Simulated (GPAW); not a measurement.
Wanted: an ASE script for a GPAW 26.7.0 run.

```yaml
Task: single point
Functional: PBE
Potentials_or_basis: GPAW PAW data sets (gpaw-data 1.2.1)
Cutoff: 800 eV
Basis: pw
k_mesh: 8 × 8 × 4
Occupations: fermi-dirac, width 0.05 eV
Spin: collinear spin, ferromagnetic start
Starting_moments: "[6.0, 0.0] μB"
Maxiter: 150
```

Crystal: SrTb.

```
Tb Sr
1.0
     3.81533    0.00000    0.00000
    -1.90766    3.30417    0.00000
     0.00000    0.00000    6.35777
Tb Sr
1 1
Direct
  0.33333 0.66667 0.00000
  0.66667 0.33333 0.50000
```

The cell comes from a database or a generator and needn't be the stable form of this composition.

One way to write it, as run:

run.py

```python
from ase import Atoms
from ase.dft.bandgap import bandgap
from ase.io import write
from ase.units import GPa
from gpaw import GPAW, PW

atoms = Atoms(['Tb', 'Sr'],
              cell=[[3.8153280244, 0.0, 0.0],
                    [-1.9076640122, 3.3041709929, 0.0],
                    [0.0, 0.0, 6.357769]],
              scaled_positions=[[0.3333333333, 0.6666666667, 0.0],
                                [0.6666666667, 0.3333333333, 0.5]],
              pbc=True)
atoms.set_initial_magnetic_moments([6.0, 0.0])

calc = GPAW(mode=PW(800),
            xc='PBE',
            kpts={'size': (8, 8, 4), 'gamma': True},
            occupations={'name': 'fermi-dirac', 'width': 0.05},
            nbands=29,
            convergence={'density': 1e-05, 'energy': 1e-05},
            maxiter=150,
            txt='gpaw.txt')
atoms.calc = calc
energy = atoms.get_potential_energy()
forces = atoms.get_forces()
stress = atoms.get_stress()
calc.write('gs.gpw')
write('result.traj', atoms)
print(f'Energy: {energy:.6f} eV')
print('Forces (eV/A):')
print(forces.round(4))
print('Stress (GPa):', (stress / GPa).round(3))
print('Moments:', calc.get_magnetic_moments().round(3))
print('Fermi level:', round(calc.get_fermi_level(), 4), 'eV')
print(f'Gap: {bandgap(calc)[0]:.4f} eV, direct: {bandgap(calc, direct=True)[0]:.4f} eV')
```

Potentials or basis: GPAW PAW data sets (gpaw-data 1.2.1), pw.

Launch:

```bash
$ OMP_NUM_THREADS=1 python run.py
```

Results of the run:

```yaml
Pressure: 1.2 GPa
Band_gap_on_the_k_mesh: none (metal or under the smearing width)
Net_moment: 6.31 μB per cell
Site_moments: Tb +5.76; Sr +0.01 μB
```

Caveat: one-centre terms of the f shell are cut off; the magnetic or orbital state may not be the lowest; spin-orbit coupling is left out, which moves the levels of the heavy elements; without U or exact exchange the f levels are misplaced, which can close gaps and shift moments and volumes.

Wall time 4.9 min on 1 thread of Arm Neoverse V1, on a shared host, peak memory 0.36 GiB.
